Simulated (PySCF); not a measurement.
# BCl3: electronic excitations at several levels of theory

How much do the electronic excitations of BCl3 (`ClB(Cl)Cl`) depend on the level of theory, and what does each level cost?

Programs: PySCF 2.14.0, with density-fitted response routines of our own. Each step states its level of theory. These are calculated values for one molecule in the gas phase, unless marked as measured. Atoms are numbered from 0 throughout.

**Experimental background.**

NIST CCCBDB Release 22 (SRD 101), experimental dipoles reports, for the gas: dipole moment 0 D.

From NIST CCCBDB Release 22 (SRD 101), experimental polarizabilities, for the gas: polarisability 8.7 Å³.

The runs below are set against these values where they give the same quantity.

## 1. Starting geometry

4 atoms, charge 0, multiplicity 1; geometry from: GFN2-xTB.

Bonds of the start (Å): Cl0–B1 1.72, B1–Cl2 1.72, B1–Cl3 1.72.

## 2. Optimising the geometry at PBE0-D3(BJ)/def2-SVP

The job: settings as JSON, then the geometry in Å.

```
{"job": {"xc": "PBE0", "basis": "def2-SVP", "d3": "d3bj", "grid": 1, "kind": "geom"}, "charge": 0, "multiplicity": 1}
Cl    -0.854530    -1.491740    -0.009100
B      0.004770     0.002090    -0.012450
Cl    -0.857550     1.494910    -0.001410
Cl     1.727780     0.004280    -0.022750
```

Launch:

```sh
OMP_NUM_THREADS=1 python probes_run.py task.json out
```

One launch serves the whole session: the jobs run in the order shown.

Output:

```text
step   0  E = -1404.64380256  max force = 0.011453
step   1  E = -1404.64437261  max force = 0.000692
step   2  E = -1404.64433248  max force = 0.002514
step   3  E = -1404.64437002  max force = 0.000888
step   4  E = -1404.64437577  max force = 0.000085
optimisation converged
```

It took 6.5 s on 1 thread of Arm Neoverse V1, shared host; peak memory 0.29 GiB.

Step by step: (the energy doesn't fall at every step)

| step | energy from step 0 (eV) | largest force component (eV/Å) |
| --- | --- | --- |
| 0 | 0.0000 | 0.5889 |
| 1 | -0.0155 | 0.0356 |
| 2 | -0.0144 | 0.1293 |
| 3 | -0.0154 | 0.0457 |
| 4 | -0.0156 | 0.0044 |

Close pairs (by a distance rule), those that changed most:

| bond | before (Å) | after (Å) | change (Å) |
| --- | --- | --- | --- |
| B1–Cl3 | 1.723 | 1.742 | +0.019 |
| Cl0–B1 | 1.723 | 1.742 | +0.019 |
| B1–Cl2 | 1.724 | 1.742 | +0.018 |

The final coordinates are the input of the step that follows.

```
                         at the end point                value
  point group (found at 0.08 Å tolerance)                  D3h
rotational constants (GHz, main isotopes)  3.177, 3.173, 1.588
                        dipole moment (D)                 0.00
```

## 3. TDDFT and polarisability: CAM-B3LYP/def2-SVPD

The job: settings as JSON, then the geometry in Å.

```
{"job": {"kind": "uv", "xc": "CAM-B3LYP", "basis": "def2-SVPD", "ip": true}, "charge": 0, "multiplicity": 1}
Cl    -0.863852    -1.507658    -0.009354
B      0.004801     0.002337    -0.011931
Cl    -0.867057     1.510535    -0.000766
Cl     1.746579     0.004326    -0.023659
```

With the program's defaults for keys left out, this is: TDDFT CAM-B3LYP/def2-SVPD, vertical, gas phase, core orbitals frozen in the response.

Output:

```text
coarse grid: 5960 points
cycle   1  E = -1404.9673187675  dE =  5.104e-01  |g| = 4.009e-01  |ddm| = 2.445e+00
cycle   2  E = -1404.9562356745  dE =  1.108e-02  |g| = 4.872e-01  |ddm| = 1.012e+00
cycle   3  E = -1405.0195744772  dE = -6.334e-02  |g| = 1.565e-02  |ddm| = 5.395e-01
cycle   4  E = -1405.0196945035  dE = -1.200e-04  |g| = 6.350e-03  |ddm| = 3.928e-02
cycle   5  E = -1405.0197071410  dE = -1.264e-05  |g| = 1.104e-03  |ddm| = 1.037e-02
cycle   6  E = -1405.0197076009  dE = -4.599e-07  |g| = 1.191e-04  |ddm| = 1.942e-03
final grid: 46448 points
cycle   7  E = -1405.1621143767  dE = -6.686e-06  |g| = 1.689e-03  |ddm| = 1.919e-02
cycle   8  E = -1405.1621147835  dE = -4.069e-07  |g| = 1.057e-03  |ddm| = 3.441e-03
cycle   9  E = -1405.1621150241  dE = -2.406e-07  |g| = 1.736e-04  |ddm| = 1.433e-03
cycle  10  E = -1405.1621150325  dE = -8.356e-09  |g| = 5.516e-05  |ddm| = 2.673e-04
cycle  11  E = -1405.1621150334  dE = -9.309e-10  |g| = 1.031e-05  |ddm| = 6.445e-05
converged SCF energy = -1405.1621150334

Static polarisability (au): isotropic 54.558, principal 40.671 61.491 61.512

Singlet excitations
state   eV       nm        f      main configurations
  1   5.8651    211.4   0.00000   H->L 0.99
  2   6.7566    183.5   0.00000   H-3->L 0.99
  3   6.7586    183.4   0.00000   H-4->L 0.99
  4   7.2089    172.0   0.14826   H-1->L 0.95
  5   7.2098    172.0   0.14833   H-2->L 0.95
  6   8.1122    152.8   0.00000   H->L+1 0.92
  7   8.8216    140.5   0.00000   H-1->L+1 0.81
  8   8.8219    140.5   0.00000   H-2->L+1 0.81
  9   9.0363    137.2   0.17802   H-3->L+1 0.76
 10   9.0385    137.2   0.17841   H-4->L+1 0.76

Triplet excitations (Tamm-Dancoff, eV): 5.7028 6.2447 6.2459 6.5639
Vertical ionisation energy (delta-SCF) = 11.6687 eV
Vertical electron affinity (delta-SCF) = -0.0195 eV
```

It took 29 s on 1 thread of Arm Neoverse V1, shared host; peak memory 0.43 GiB.

Frontier orbitals and where they lie:

| orbital | eV | atoms |
| --- | --- | --- |
| HOMO−3 | -11.53 | Cl0 39 %, Cl2 38 %, Cl3 12 % |
| HOMO−2 | -11.33 | Cl0 52 %, Cl2 37 %, B1 10 % |
| HOMO−1 | -11.33 | Cl3 59 %, Cl2 23 %, B1 10 % |
| HOMO | -10.55 | Cl3 33 %, Cl2 33 %, Cl0 33 % |
| LUMO | -0.70 | B1 46 %, Cl3 18 %, Cl0 18 % |
| LUMO+1 | 0.45 | B1 57 %, Cl0 14 %, Cl2 14 % |
| LUMO+2 | 1.83 | Cl0 50 %, Cl3 35 %, Cl2 13 % |

With each of the 10 states as a Gaussian band of 0.4 eV half-width at 1/e, the curve within the window shown has maxima at 172 nm (ε 12,000), 137 nm (ε 14,000) L/(mol cm). Beyond the last state computed it falls off for lack of states. The curve at chosen wavelengths:

| nm | ε (L/mol/cm) |
| --- | --- |
| 133 | 8189 |
| 137 | 14361 |
| 141 | 10380 |
| 145 | 3565 |
| 149 | 660 |
| 153 | 142 |
| 157 | 569 |
| 162 | 3292 |
| 166 | 7612 |
| 170 | 11366 |
| 174 | 11602 |
| 178 | 8509 |
| 182 | 4680 |
| 186 | 2005 |
| 190 | 691 |
| 194 | 197 |
| 198 | 48 |
| 202 | 10 |
| 206 | 2 |
| 211 | 0 |
| 215 | 0 |
| 219 | 0 |
| 223 | 0 |
| 227 | 0 |
| 231 | 0 |
| 235 | 0 |

Further results of this job:

```csv
property,computed,measured
dipole moment (D),0.00,0.00
polarisability (Å³),8.08,8.70
HOMO–LUMO gap (eV),9.85,–
−ε(HOMO) (eV),10.55,–
```

Measured: gas; NIST CCCBDB Release 22 (SRD 101), experimental dipoles; gas; NIST CCCBDB Release 22 (SRD 101), experimental polarizabilities.

## 4. TDDFT and polarisability: wB97X-D/def2-SVPD

The job: settings as JSON, then the geometry in Å.

```
{"job": {"kind": "uv", "xc": "wB97X-D", "basis": "def2-SVPD", "ip": true}, "charge": 0, "multiplicity": 1}
Cl    -0.863852    -1.507658    -0.009354
B      0.004801     0.002337    -0.011931
Cl    -0.867057     1.510535    -0.000766
Cl     1.746579     0.004326    -0.023659
```

With the program's defaults for keys left out, this is: TDDFT wB97X-D/def2-SVPD, vertical, gas phase, core orbitals frozen in the response.

Output:

```text
coarse grid: 5960 points
cycle   1  E = -1404.9095065657  dE =  5.233e-01  |g| = 4.283e-01  |ddm| = 2.428e+00
cycle   2  E = -1404.9133238735  dE = -3.817e-03  |g| = 4.656e-01  |ddm| = 1.053e+00
cycle   3  E = -1404.9708842395  dE = -5.756e-02  |g| = 1.791e-02  |ddm| = 5.237e-01
cycle   4  E = -1404.9710863084  dE = -2.021e-04  |g| = 4.946e-03  |ddm| = 5.662e-02
cycle   5  E = -1404.9710975911  dE = -1.128e-05  |g| = 1.277e-03  |ddm| = 1.153e-02
cycle   6  E = -1404.9710982512  dE = -6.601e-07  |g| = 2.183e-04  |ddm| = 2.196e-03
final grid: 46448 points
cycle   7  E = -1405.1275505574  dE = -4.206e-05  |g| = 4.296e-03  |ddm| = 3.430e-02
cycle   8  E = -1405.1275527229  dE = -2.166e-06  |g| = 3.103e-03  |ddm| = 1.136e-02
cycle   9  E = -1405.1275550861  dE = -2.363e-06  |g| = 5.767e-04  |ddm| = 3.934e-03
cycle  10  E = -1405.1275551903  dE = -1.042e-07  |g| = 1.554e-04  |ddm| = 8.167e-04
cycle  11  E = -1405.1275551984  dE = -8.092e-09  |g| = 1.488e-05  |ddm| = 2.846e-04
cycle  12  E = -1405.1275551985  dE = -1.457e-10  |g| = 8.284e-06  |ddm| = 4.972e-05
converged SCF energy = -1405.1275551985

Static polarisability (au): isotropic 54.084, principal 40.363 60.934 60.956

Singlet excitations
state   eV       nm        f      main configurations
  1   5.8872    210.6   0.00000   H->L 0.99
  2   6.7816    182.8   0.00000   H-3->L 0.97
  3   6.7820    182.8   0.00000   H-4->L 0.97
  4   7.2457    171.1   0.14900   H-1->L 0.96
  5   7.2473    171.1   0.14913   H-2->L 0.96
  6   8.3475    148.5   0.00000   H->L+1 0.89
  7   8.9863    138.0   0.00000   H-5->L 0.95
  8   9.0348    137.2   0.00000   H-1->L+1 0.79
  9   9.0352    137.2   0.00000   H-2->L+1 0.79
 10   9.2521    134.0   0.18445   H-3->L+1 0.73, H->L+3 0.13

Triplet excitations (Tamm-Dancoff, eV): 5.7380 6.3185 6.3200 6.6072
Vertical ionisation energy (delta-SCF) = 11.6607 eV
Vertical electron affinity (delta-SCF) = -0.0896 eV
```

Run time: 28 s. Hardware: 1 thread of Arm Neoverse V1, shared host; peak memory 0.43 GiB.

In short: HOMO -11.08 eV, LUMO -0.04 eV; lowest singlet 5.89 eV.

## 5. TDDFT and polarisability: LC-wPBE/def2-SVPD

The job: settings as JSON, then the geometry in Å.

```
{"job": {"kind": "uv", "xc": "LC-wPBE", "basis": "def2-SVPD", "ip": true}, "charge": 0, "multiplicity": 1}
Cl    -0.863852    -1.507658    -0.009354
B      0.004801     0.002337    -0.011931
Cl    -0.867057     1.510535    -0.000766
Cl     1.746579     0.004326    -0.023659
```

With the program's defaults for keys left out, this is: TDDFT LC-wPBE/def2-SVPD, vertical, gas phase, core orbitals frozen in the response.

Output:

```text
coarse grid: 5960 points
cycle   1  E = -1404.4588111773  dE =  5.654e-01  |g| = 4.743e-01  |ddm| = 2.423e+00
cycle   2  E = -1404.4830539584  dE = -2.424e-02  |g| = 4.403e-01  |ddm| = 1.083e+00
cycle   3  E = -1404.5342875832  dE = -5.123e-02  |g| = 2.138e-02  |ddm| = 5.073e-01
cycle   4  E = -1404.5346193655  dE = -3.318e-04  |g| = 3.417e-03  |ddm| = 6.924e-02
cycle   5  E = -1404.5346293086  dE = -9.943e-06  |g| = 5.718e-04  |ddm| = 1.075e-02
final grid: 46448 points
cycle   6  E = -1404.7370962730  dE = -1.355e-05  |g| = 1.899e-03  |ddm| = 1.603e-02
cycle   7  E = -1404.7370968200  dE = -5.470e-07  |g| = 1.514e-03  |ddm| = 4.184e-03
cycle   8  E = -1404.7370974142  dE = -5.942e-07  |g| = 1.538e-04  |ddm| = 1.812e-03
cycle   9  E = -1404.7370974337  dE = -1.952e-08  |g| = 6.348e-05  |ddm| = 3.446e-04
cycle  10  E = -1404.7370974364  dE = -2.685e-09  |g| = 1.474e-05  |ddm| = 1.378e-04
cycle  11  E = -1404.7370974366  dE = -1.723e-10  |g| = 3.701e-06  |ddm| = 3.530e-05
converged SCF energy = -1404.7370974366

Static polarisability (au): isotropic 53.098, principal 39.769 59.753 59.773

Singlet excitations
state   eV       nm        f      main configurations
  1   6.1496    201.6   0.00000   H->L 0.99
  2   7.0001    177.1   0.00000   H-3->L 0.98
  3   7.0020    177.1   0.00000   H-4->L 0.98
  4   7.4726    165.9   0.15817   H-1->L 0.95
  5   7.4737    165.9   0.15824   H-2->L 0.95
  6   8.8267    140.5   0.00000   H->L+1 0.78, H->L+10 0.08
  7   9.3758    132.2   0.00000   H-5->L 0.94
  8   9.4504    131.2   0.00000   H-2->L+1 0.42, H-1->L+1 0.27, H-2->L+10 0.09
  9   9.4507    131.2   0.00000   H-1->L+1 0.42, H-2->L+1 0.27, H-1->L+10 0.09
 10   9.6281    128.8   0.18304   H-3->L+1 0.53, H->L+3 0.12

Triplet excitations (Tamm-Dancoff, eV): 5.9777 6.4647 6.4663 6.7724
Vertical ionisation energy (delta-SCF) = 12.1126 eV
```

Wall time 31 s (1 thread of Arm Neoverse V1, shared host); peak memory 0.43 GiB.

In short: HOMO -12.04 eV, LUMO 0.37 eV; lowest singlet 6.15 eV.

## 6. Ultraviolet spectrum: PBE0/6-31G*

The job: settings as JSON, then the geometry in Å.

```
{"job": {"kind": "uv", "xc": "PBE0", "basis": "6-31G*"}, "charge": 0, "multiplicity": 1}
Cl    -0.863852    -1.507658    -0.009354
B      0.004801     0.002337    -0.011931
Cl    -0.867057     1.510535    -0.000766
Cl     1.746579     0.004326    -0.023659
```

Method: TDDFT PBE0/6-31G*, vertical, gas phase, core orbitals frozen in the response.

Output:

```text
coarse grid: 5960 points
cycle   1  E = -1405.0337078544  dE =  4.975e-01  |g| = 3.192e-01  |ddm| = 2.352e+00
cycle   2  E = -1405.0070502854  dE =  2.666e-02  |g| = 4.615e-01  |ddm| = 8.867e-01
cycle   3  E = -1405.0649997852  dE = -5.795e-02  |g| = 3.131e-02  |ddm| = 5.306e-01
cycle   4  E = -1405.0652725964  dE = -2.728e-04  |g| = 5.793e-03  |ddm| = 5.305e-02
cycle   5  E = -1405.0652827241  dE = -1.013e-05  |g| = 1.172e-04  |ddm| = 9.760e-03
cycle   6  E = -1405.0652827330  dE = -8.909e-09  |g| = 1.967e-05  |ddm| = 4.471e-04
final grid: 46448 points
cycle   7  E = -1405.0269625415  dE = -6.150e-06  |g| = 2.188e-03  |ddm| = 1.115e-02
cycle   8  E = -1405.0269621248  dE =  4.166e-07  |g| = 2.612e-03  |ddm| = 6.295e-03
cycle   9  E = -1405.0269640802  dE = -1.955e-06  |g| = 3.663e-04  |ddm| = 3.447e-03
cycle  10  E = -1405.0269641172  dE = -3.707e-08  |g| = 4.989e-05  |ddm| = 5.618e-04
cycle  11  E = -1405.0269641179  dE = -6.867e-10  |g| = 1.153e-05  |ddm| = 6.804e-05
converged SCF energy = -1405.0269641179

Static polarisability (au): isotropic 39.892, principal 21.104 49.266 49.305

Singlet excitations
state   eV       nm        f      main configurations
  1   5.7454    215.8   0.00000   H->L 1.00
  2   6.6125    187.5   0.00000   H-3->L 1.00
  3   6.6146    187.4   0.00000   H-4->L 1.00
  4   7.1553    173.3   0.15310   H-1->L 0.95
  5   7.1560    173.3   0.15314   H-2->L 0.95
  6   8.8531    140.0   0.00000   H->L+1 0.98
  7   8.8936    139.4   0.00000   H-5->L 0.96
  8   9.4252    131.5   0.00000   H-6->L 0.65, H-1->L+1 0.33
  9   9.4262    131.5   0.00000   H-7->L 0.65, H-2->L+1 0.33
 10   9.5707    129.5   0.00000   H-1->L+1 0.65, H-6->L 0.33

Triplet excitations (Tamm-Dancoff, eV): 5.5669 6.1066 6.1077 6.4076
```

Wall time 2.3 s (1 thread of Arm Neoverse V1, shared host); peak memory 0.43 GiB.

In short: HOMO -9.12 eV, LUMO -1.71 eV; lowest singlet 5.75 eV.

## 7. Ultraviolet spectrum: PBE0/def2-SVP

The job: settings as JSON, then the geometry in Å.

```
{"job": {"kind": "uv", "xc": "PBE0", "basis": "def2-SVP"}, "charge": 0, "multiplicity": 1}
Cl    -0.863852    -1.507658    -0.009354
B      0.004801     0.002337    -0.011931
Cl    -0.867057     1.510535    -0.000766
Cl     1.746579     0.004326    -0.023659
```

Method: TDDFT PBE0/def2-SVP, vertical, gas phase, core orbitals frozen in the response.

Output:

```text
coarse grid: 5960 points
cycle   1  E = -1404.4725594060  dE =  4.299e-01  |g| = 3.149e-01  |ddm| = 2.246e+00
cycle   2  E = -1404.4442046364  dE =  2.835e-02  |g| = 4.631e-01  |ddm| = 7.842e-01
cycle   3  E = -1404.5020616475  dE = -5.786e-02  |g| = 2.723e-02  |ddm| = 4.685e-01
cycle   4  E = -1404.5022449716  dE = -1.833e-04  |g| = 5.846e-03  |ddm| = 3.305e-02
cycle   5  E = -1404.5022543655  dE = -9.394e-06  |g| = 1.639e-04  |ddm| = 7.121e-03
final grid: 46448 points
cycle   6  E = -1404.6402384746  dE = -8.544e-06  |g| = 1.843e-03  |ddm| = 9.942e-03
cycle   7  E = -1404.6402387121  dE = -2.374e-07  |g| = 1.611e-03  |ddm| = 4.303e-03
cycle   8  E = -1404.6402393912  dE = -6.791e-07  |g| = 4.625e-04  |ddm| = 1.982e-03
cycle   9  E = -1404.6402394470  dE = -5.584e-08  |g| = 5.018e-05  |ddm| = 5.221e-04
cycle  10  E = -1404.6402394477  dE = -6.596e-10  |g| = 1.623e-05  |ddm| = 7.405e-05
converged SCF energy = -1404.6402394477

Static polarisability (au): isotropic 36.698, principal 23.313 43.376 43.406

Singlet excitations
state   eV       nm        f      main configurations
  1   5.9000    210.1   0.00000   H->L 1.00
  2   6.7774    182.9   0.00000   H-3->L 1.00
  3   6.7795    182.9   0.00000   H-4->L 1.00
  4   7.3845    167.9   0.14069   H-1->L 0.95
  5   7.3852    167.9   0.14070   H-2->L 0.95
  6   9.0805    136.5   0.00000   H-5->L 0.96
  7   9.3098    133.2   0.00000   H->L+1 0.99
  8   9.6501    128.5   0.00000   H-6->L 0.98
  9   9.6518    128.5   0.00000   H-7->L 0.98
 10   9.9823    124.2   0.00000   H-1->L+1 0.56, H-2->L+1 0.41

Triplet excitations (Tamm-Dancoff, eV): 5.7083 6.2458 6.2469 6.5608
```

Run time: 2.3 s. Hardware: 1 thread of Arm Neoverse V1, shared host; peak memory 0.43 GiB.

Key values: HOMO -8.95 eV, LUMO -1.38 eV; lowest singlet 5.90 eV.

## 8. Excited states and response: PBE0/def2-TZVP

The job: settings as JSON, then the geometry in Å.

```
{"job": {"kind": "uv", "xc": "PBE0", "basis": "def2-TZVP"}, "charge": 0, "multiplicity": 1}
Cl    -0.863852    -1.507658    -0.009354
B      0.004801     0.002337    -0.011931
Cl    -0.867057     1.510535    -0.000766
Cl     1.746579     0.004326    -0.023659
```

Method: TDDFT PBE0/def2-TZVP, vertical, gas phase, core orbitals frozen in the response.

Output:

```text
coarse grid: 5960 points
cycle   1  E = -1405.1123666679  dE =  4.755e-01  |g| = 2.891e-01  |ddm| = 1.863e+00
cycle   2  E = -1405.0928363495  dE =  1.953e-02  |g| = 4.144e-01  |ddm| = 4.954e-01
cycle   3  E = -1405.1352961142  dE = -4.246e-02  |g| = 4.576e-02  |ddm| = 2.722e-01
cycle   4  E = -1405.1357543003  dE = -4.582e-04  |g| = 1.580e-02  |ddm| = 4.654e-02
cycle   5  E = -1405.1358064544  dE = -5.215e-05  |g| = 9.461e-04  |ddm| = 1.137e-02
cycle   6  E = -1405.1358066603  dE = -2.059e-07  |g| = 9.729e-05  |ddm| = 1.229e-03
final grid: 46448 points
cycle   7  E = -1405.1359076287  dE = -2.008e-05  |g| = 3.719e-03  |ddm| = 1.301e-02
cycle   8  E = -1405.1359077470  dE = -1.183e-07  |g| = 2.839e-03  |ddm| = 4.751e-03
cycle   9  E = -1405.1359092563  dE = -1.509e-06  |g| = 1.120e-03  |ddm| = 2.543e-03
cycle  10  E = -1405.1359095619  dE = -3.056e-07  |g| = 1.102e-04  |ddm| = 7.143e-04
cycle  11  E = -1405.1359095646  dE = -2.701e-09  |g| = 2.152e-05  |ddm| = 9.140e-05
cycle  12  E = -1405.1359095647  dE = -9.732e-11  |g| = 9.222e-06  |ddm| = 2.319e-05
converged SCF energy = -1405.1359095647

Static polarisability (au): isotropic 48.553, principal 33.738 55.948 55.973

Singlet excitations
state   eV       nm        f      main configurations
  1   5.7042    217.4   0.00000   H->L 1.00
  2   6.5572    189.1   0.00000   H-3->L 1.00
  3   6.5592    189.0   0.00000   H-4->L 1.00
  4   7.0751    175.2   0.13026   H-1->L 0.95
  5   7.0760    175.2   0.13029   H-2->L 0.95
  6   8.6096    144.0   0.00000   H->L+1 0.96
  7   8.7816    141.2   0.00000   H-5->L 0.96
  8   9.2290    134.3   0.00000   H->L+2 0.95
  9   9.2501    134.0   0.00000   H-1->L+1 0.73, H-2->L+1 0.14
 10   9.2504    134.0   0.00000   H-2->L+1 0.73, H-1->L+1 0.14

Triplet excitations (Tamm-Dancoff, eV): 5.5121 6.0262 6.0274 6.3307
```

Run time: 6.8 s. Hardware: 1 thread of Arm Neoverse V1, shared host; peak memory 0.51 GiB.

Key values: HOMO -9.10 eV, LUMO -1.72 eV; lowest singlet 5.70 eV.

## 9. TDDFT and polarisability: PBE0/aug-cc-pVDZ

The job: settings as JSON, then the geometry in Å.

```
{"job": {"kind": "uv", "xc": "PBE0", "basis": "aug-cc-pVDZ"}, "charge": 0, "multiplicity": 1}
Cl    -0.863852    -1.507658    -0.009354
B      0.004801     0.002337    -0.011931
Cl    -0.867057     1.510535    -0.000766
Cl     1.746579     0.004326    -0.023659
```

Level: TDDFT PBE0/aug-cc-pVDZ, vertical, gas phase, core orbitals frozen in the response.

Output:

```text
coarse grid: 5960 points
cycle   1  E = -1405.0585279435  dE =  5.093e-01  |g| = 2.952e-01  |ddm| = 3.589e+00
cycle   2  E = -1405.0331557832  dE =  2.537e-02  |g| = 4.371e-01  |ddm| = 1.364e+00
cycle   3  E = -1405.0848969041  dE = -5.174e-02  |g| = 3.393e-02  |ddm| = 7.606e-01
cycle   4  E = -1405.0852179176  dE = -3.210e-04  |g| = 7.045e-03  |ddm| = 6.808e-02
cycle   5  E = -1405.0852329164  dE = -1.500e-05  |g| = 3.256e-04  |ddm| = 1.606e-02
cycle   6  E = -1405.0852329561  dE = -3.970e-08  |g| = 6.012e-05  |ddm| = 1.197e-03
final grid: 46448 points
cycle   7  E = -1405.1108141601  dE = -6.384e-06  |g| = 2.006e-03  |ddm| = 2.928e-02
cycle   8  E = -1405.1108135994  dE =  5.607e-07  |g| = 2.512e-03  |ddm| = 9.475e-03
cycle   9  E = -1405.1108154503  dE = -1.851e-06  |g| = 3.786e-04  |ddm| = 4.494e-03
cycle  10  E = -1405.1108154871  dE = -3.674e-08  |g| = 5.295e-05  |ddm| = 8.619e-04
cycle  11  E = -1405.1108154878  dE = -7.440e-10  |g| = 1.375e-05  |ddm| = 1.330e-04
converged SCF energy = -1405.1108154878

Static polarisability (au): isotropic 54.064, principal 39.466 61.352 61.374

Singlet excitations
state   eV       nm        f      main configurations
  1   5.7062    217.3   0.00000   H->L 1.00
  2   6.5820    188.4   0.00000   H-3->L 1.00
  3   6.5840    188.3   0.00000   H-4->L 1.00
  4   7.0635    175.5   0.13929   H-1->L 0.95
  5   7.0643    175.5   0.13934   H-2->L 0.95
  6   7.8972    157.0   0.00000   H->L+1 0.97
  7   8.6182    143.9   0.00000   H-1->L+1 0.95
  8   8.6189    143.9   0.00000   H-2->L+1 0.95
  9   8.8290    140.4   0.16492   H-3->L+1 0.78, H->L+2 0.17
 10   8.8311    140.4   0.16493   H-4->L+1 0.77, H->L+3 0.17

Triplet excitations (Tamm-Dancoff, eV): 5.5270 6.0652 6.0663 6.3707
```

Wall time 4.7 s (1 thread of Arm Neoverse V1, shared host); peak memory 0.44 GiB.

In short: HOMO -9.15 eV, LUMO -1.78 eV; lowest singlet 5.71 eV.

[end of part 1 of 2]
